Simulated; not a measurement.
# The series with 28 electrons, Ni to Hs⁸⁰⁺

What does a rising nuclear charge do to the levels of a fixed set of electrons? The series is run ion by ion, each ion in its NIST ground configuration.

Method: Dirac Kohn-Sham, LDA (Slater exchange, Perdew-Wang correlation), spin-unpolarised, spherical densities, finite nucleus; open shells fill j = l - 1/2 first. Code: a radial shooting solver on a logarithmic mesh, Libxc functionals.

## 1. The system

| Quantity | Value |
| --- | --- |
| electrons | 28 |
| ions | Ni, Kr⁸⁺, Ru¹⁶⁺, Te²⁴⁺, Nd³²⁺, Er⁴⁰⁺, Os⁴⁸⁺, Po⁵⁶⁺, U⁶⁴⁺, Fm⁷²⁺, Hs⁸⁰⁺ |
| configuration | NIST ground configuration of each |

In the logs a row gives level, spin channel, occupation and eigenvalue; Etot, Ekin, Encl (electron-nucleus), Eh (Hartree) and Exc are energies, all in hartree; err is the last residual, it the number of iterations.

## 2. Ni, [Ar] 3d8 4s2

Settings of this run:

```text
Z 28
configuration [Ar] 3d8 4s2
relativity Dirac
functional lda,pw
spin unpolarised
j_filling energy
nucleus finite rms 3.7757 fm
c 137.035999084
```

The log of the run:

```text
1s1/2   1   2.0000        -301.08712628
2s1/2   1   2.0000         -35.99409405
2p1/2   1   2.0000         -31.43872231
2p3/2   1   4.0000         -30.79775121
3s1/2   1   2.0000          -4.05887606
3p1/2   1   2.0000          -2.67205198
3p3/2   1   4.0000          -2.59044420
3d3/2   1   4.0000          -0.34050506
3d5/2   1   4.0000          -0.33167157
4s1/2   1   2.0000          -0.21526160
Etot -1518.1029058003528
Ekin 1541.9876134353733
Encl -3649.9508258629107
Eh 650.6128369795804
Exc -60.752530352395574
err 1.8721866358533443e-09
it 15
```

Highest occupied level: 4s1/2 at -5.858 eV.

Sizes of the orbitals, from the radial functions (bohr):

```tsv
level	occupation	energy (eV)	<r>	outermost maximum (interpolated)	90 % within	nodes
2p1/2	2	-855.49	0.2133	0.163	0.350	0
2p3/2	4	-838.05	0.2166	0.166	0.354	0
3s1/2	2	-110.45	0.7414	0.640	1.11	2
3p1/2	2	-72.710	0.7726	0.641	1.19	1
3p3/2	4	-70.490	0.7829	0.649	1.21	1
3d3/2	4	-9.266	1.007	0.625	1.78	0
3d5/2	4	-9.025	1.015	0.628	1.80	0
4s1/2	2	-5.858	2.783	2.22	4.29	3
```

Radial density 4πr²ρ:

```tsv
r (bohr)	4πr²ρ (e/bohr)
0.00180	0.6264
0.00270	1.324
0.00406	2.727
0.00610	5.406
0.00918	10.12
0.0138	17.39
0.0208	26.31
0.0312	33.13
0.0469	32.89
0.0706	27.61
0.106	29.55
0.160	38.04
0.240	30.74
0.361	16.65
0.543	19.47
0.817	16.85
1.23	6.656
1.85	2.227
2.78	0.9688
4.18	0.2644
6.28	0.02455
```

## 3. Kr⁸⁺, [Ar] 3d10

Settings of this run:

```text
Z 36
configuration [Ar] 3d10
relativity Dirac
functional lda,pw
spin unpolarised
j_filling energy
nucleus finite rms 4.1884 fm
c 137.035999084
```

The log of the run:

```text
1s1/2   1   2.0000        -524.46624764
2s1/2   1   2.0000         -73.43935745
2p1/2   1   2.0000         -66.92859380
2p3/2   1   4.0000         -64.95136770
3s1/2   1   2.0000         -14.60690961
3p1/2   1   2.0000         -12.29769948
3p3/2   1   4.0000         -12.00217728
3d3/2   1   4.0000          -7.94885110
3d5/2   1   6.0000          -7.89911943
Etot -2768.4223823441107
Ekin 2842.371858299756
Encl -6548.5837609687405
Eh 1026.9834974247988
Exc -89.19397709992472
err 1.5114864912676572e-11
it 15
```

The top filled level is 3d5/2, -214.95 eV.

## 4. Ru¹⁶⁺, [Ar] 3d10

Settings of this run:

```text
Z 44
configuration [Ar] 3d10
relativity Dirac
functional lda,pw
spin unpolarised
j_filling energy
nucleus finite rms 4.4809 fm
c 137.035999084
```

The log of the run:

```text
1s1/2   1   2.0000        -819.28360983
2s1/2   1   2.0000        -129.92297513
2p1/2   1   2.0000        -121.27150499
2p3/2   1   4.0000        -116.45325890
3s1/2   1   2.0000         -33.94795939
3p1/2   1   2.0000         -30.57960918
3p3/2   1   4.0000         -29.73635891
3d3/2   1   4.0000         -23.77334232
3d5/2   1   6.0000         -23.60541020
Etot -4431.802924953554
Ekin 4613.154647099997
Encl -10306.618022195795
Eh 1378.4864907453134
Exc -116.82604060306926
err 1.9938719855339342e-09
it 14
```

The top filled level is 3d5/2, -642.34 eV.

## 5. Te²⁴⁺, [Ar] 3d10

Settings of this run:

```text
Z 52
configuration [Ar] 3d10
relativity Dirac
functional lda,pw
spin unpolarised
j_filling energy
nucleus finite rms 4.7423 fm
c 137.035999084
```

The log of the run:

```text
1s1/2   1   2.0000       -1188.46332334
2s1/2   1   2.0000        -205.44207454
2p1/2   1   2.0000        -194.47408852
2p3/2   1   4.0000        -184.35416857
3s1/2   1   2.0000         -61.33639590
3p1/2   1   2.0000         -56.83186602
3p3/2   1   4.0000         -54.86614368
3d3/2   1   4.0000         -46.98001919
3d5/2   1   6.0000         -46.55896959
Etot -6522.099891786584
Ekin 6906.300201167453
Encl -15015.781304662365
Eh 1732.3512581089508
Exc -144.9700464006226
err 6.906058389993385e-10
it 14
```

Highest occupied level: 3d5/2 at -1266.9 eV.

## 6. Nd³²⁺, [Ar] 3d10

Settings of this run:

```text
Z 60
configuration [Ar] 3d10
relativity Dirac
functional lda,pw
spin unpolarised
j_filling energy
nucleus finite rms 4.9123 fm
c 137.035999084
```

The log of the run:

```text
1s1/2   1   2.0000       -1637.02263436
2s1/2   1   2.0000        -301.35926121
2p1/2   1   2.0000        -287.87174764
2p3/2   1   4.0000        -268.67654233
3s1/2   1   2.0000         -97.12176375
3p1/2   1   2.0000         -91.40037770
3p3/2   1   4.0000         -87.39376359
3d3/2   1   4.0000         -77.55700553
3d5/2   1   6.0000         -76.67091939
Etot -9059.98196070773
Ekin 9798.077447643056
Encl -20777.108273898506
Eh 2093.0135439788055
Exc -173.96467843108684
err 1.297469603821297e-10
it 15
```

3d5/2 is the highest filled level (-2086.3 eV).

## 7. Er⁴⁰⁺, [Ar] 3d10

Settings of this run:

```text
Z 68
configuration [Ar] 3d10
relativity Dirac
functional lda,pw
spin unpolarised
j_filling energy
nucleus finite rms 5.2516 fm
c 137.035999084
```

The log of the run:

```text
1s1/2   1   2.0000       -2171.66955007
2s1/2   1   2.0000        -419.64547225
2p1/2   1   2.0000        -403.39777435
2p3/2   1   4.0000        -369.55853025
3s1/2   1   2.0000        -141.88527053
3p1/2   1   2.0000        -134.85211072
3p3/2   1   4.0000        -127.40950519
3d3/2   1   4.0000        -115.58158491
3d5/2   1   6.0000        -113.92242163
Etot -12073.127589061176
Ekin 13396.977338402086
Encl -27729.60105264218
Eh 2463.6239347426663
Exc -204.12780956374567
err 7.742581249413416e-11
it 15
```

The top filled level is 3d5/2, -3100.0 eV.

## 8. Os⁴⁸⁺, [Ar] 3d10

Settings of this run:

```text
Z 76
configuration [Ar] 3d10
relativity Dirac
functional lda,pw
spin unpolarised
j_filling energy
nucleus finite rms 5.4126 fm
c 137.035999084
```

The log of the run:

```text
1s1/2   1   2.0000       -2801.42963709
2s1/2   1   2.0000        -563.02405304
2p1/2   1   2.0000        -543.72356981
2p3/2   1   4.0000        -487.19890697
3s1/2   1   2.0000        -196.44358050
3p1/2   1   2.0000        -187.98315793
3p3/2   1   4.0000        -175.04726131
3d3/2   1   4.0000        -161.17599366
3d5/2   1   6.0000        -158.31900289
Etot -15598.547070080174
Ekin 17860.719248417387
Encl -36070.823836124895
Eh 2847.399441491029
Exc -235.84192386369463
err 1.068670594819321e-08
it 14
```

The top filled level is 3d5/2, -4308.1 eV.

## 9. Po⁵⁶⁺, [Ar] 3d10

Settings of this run:

```text
Z 84
configuration [Ar] 3d10
relativity Dirac
functional lda,pw
spin unpolarised
j_filling energy
nucleus finite rms 5.5628 fm
c 137.035999084
```

The log of the run:

```text
1s1/2   1   2.0000       -3538.39725580
2s1/2   1   2.0000        -735.23838813
2p1/2   1   2.0000        -712.55805470
2p3/2   1   4.0000        -621.84172490
3s1/2   1   2.0000        -261.91557276
3p1/2   1   2.0000        -251.89371349
3p3/2   1   4.0000        -230.47503714
3d3/2   1   4.0000        -214.49728377
3d5/2   1   6.0000        -209.87867692
Etot -19685.798081845132
Ekin 23422.096525397046
Encl -46086.43233464484
Eh 3248.148397720602
Exc -269.61067031794215
err 8.669030846600242e-09
it 14
```

Highest occupied level: 3d5/2 at -5711.1 eV.

## 10. U⁶⁴⁺, [Ar] 3d10

Settings of this run:

```text
Z 92
configuration [Ar] 3d10
relativity Dirac
functional lda,pw
spin unpolarised
j_filling energy
nucleus finite rms 5.8571 fm
c 137.035999084
```

The log of the run:

```text
1s1/2   1   2.0000       -4398.88840358
2s1/2   1   2.0000        -941.48592829
2p1/2   1   2.0000        -915.16820520
2p3/2   1   4.0000        -773.76823154
3s1/2   1   2.0000        -339.83861380
3p1/2   1   2.0000        -328.12584514
3p3/2   1   4.0000        -293.89240999
3d3/2   1   4.0000        -275.73451088
3d5/2   1   6.0000        -268.62714513
Etot -24402.088665660092
Ekin 30432.55743531326
Encl -58199.267271428034
Eh 3670.759157236701
Exc -306.1379867820232
err 1.4755754964545644e-08
it 13
```

The top filled level is 3d5/2, -7309.7 eV.

## 11. Fm⁷²⁺, [Ar] 3d10

Settings of this run:

```text
Z 100
configuration [Ar] 3d10
relativity Dirac
functional lda,pw
spin unpolarised
j_filling energy
nucleus finite rms 5.8852 fm
c 137.035999084
```

The log of the run:

```text
1s1/2   1   2.0000       -5406.74795130
2s1/2   1   2.0000       -1189.39184115
2p1/2   1   2.0000       -1159.33341188
2p3/2   1   4.0000        -943.28091166
3s1/2   1   2.0000        -432.42406152
3p1/2   1   2.0000        -418.91479054
3p3/2   1   4.0000        -365.52766988
3d3/2   1   4.0000        -345.10622049
3d5/2   1   6.0000        -334.59334559
Etot -29844.5179685155
Ekin 39471.5515135537
Encl -73091.68844423126
Eh 4122.129381193245
Exc -346.5104190311852
err 1.3966988078446962e-08
it 13
```

Highest occupied level: 3d5/2 at -9104.7 eV.

## 12. Hs⁸⁰⁺, [Ar] 3d10

Settings of this run:

```text
Z 108
configuration [Ar] 3d10
relativity Dirac
functional lda,pw
spin unpolarised
j_filling energy
nucleus finite rms 5.9666 fm
c 137.035999084
```

The log of the run:

```text
1s1/2   1   2.0000       -6595.08961151
2s1/2   1   2.0000       -1490.03496731
2p1/2   1   2.0000       -1457.13202155
2p3/2   1   4.0000       -1130.69768276
3s1/2   1   2.0000        -542.82981276
3p1/2   1   2.0000        -527.64648914
3p3/2   1   4.0000        -445.63858836
3d3/2   1   4.0000        -422.86162320
3d5/2   1   6.0000        -407.80853034
Etot -36151.62492165447
Ekin 51481.298393309364
Encl -91852.74453230317
Eh 4612.246613167774
Exc -392.4253958284336
err 1.4412041258787031e-08
it 13
```

3d5/2 is the highest filled level (-11097.0 eV).

## 13. What came out

```tsv
ion	E (hartree)	ε(3s1/2) (eV)	ε(3p1/2) (eV)	ε(3p3/2) (eV)	ε(3d3/2) (eV)	ε(3d5/2) (eV)	<r>(3d5/2) (bohr)
Ni	-1518.10291	-110.45	-72.710	-70.490	-9.266	-9.025	1.015
Kr⁸⁺	-2768.42238	-397.47	-334.64	-326.60	-216.30	-214.95	0.5424
Ru¹⁶⁺	-4431.80292	-923.77	-832.11	-809.17	-646.91	-642.34	0.3746
Te²⁴⁺	-6522.09989	-1669.0	-1546.5	-1493.0	-1278.4	-1266.9	0.2887
Nd³²⁺	-9059.9820	-2642.8	-2487.1	-2378.1	-2110.4	-2086.3	0.2354
Er⁴⁰⁺	-12073.1276	-3860.9	-3669.5	-3467.0	-3145.1	-3100.0	0.1988
Os⁴⁸⁺	-15598.5471	-5345.5	-5115.3	-4763.3	-4385.8	-4308.1	0.1721
Po⁵⁶⁺	-19685.7981	-7127.1	-6854.4	-6271.5	-5836.8	-5711.1	0.1517
U⁶⁴⁺	-24402.0887	-9247.5	-8928.8	-7997.2	-7503.1	-7309.7	0.1355
Fm⁷²⁺	-29844.5180	-11766.9	-11399.3	-9946.5	-9390.8	-9104.7	0.1224
Hs⁸⁰⁺	-36151.6249	-14771.2	-14358.0	-12126.4	-11506.7	-11097.0	0.1116
```

What this shows: From Ni to Hs⁸⁰⁺ the 3d5/2 level deepens by a factor 1230 and shrinks by a factor 9.10. The order of these tabulated levels, which need not hold every outer shell, does not change along the series.

Timing: 11 timed runs behind this needed 0.07 to 0.1 s of wall time each (median 0.08 s), on one thread (processor not recorded).
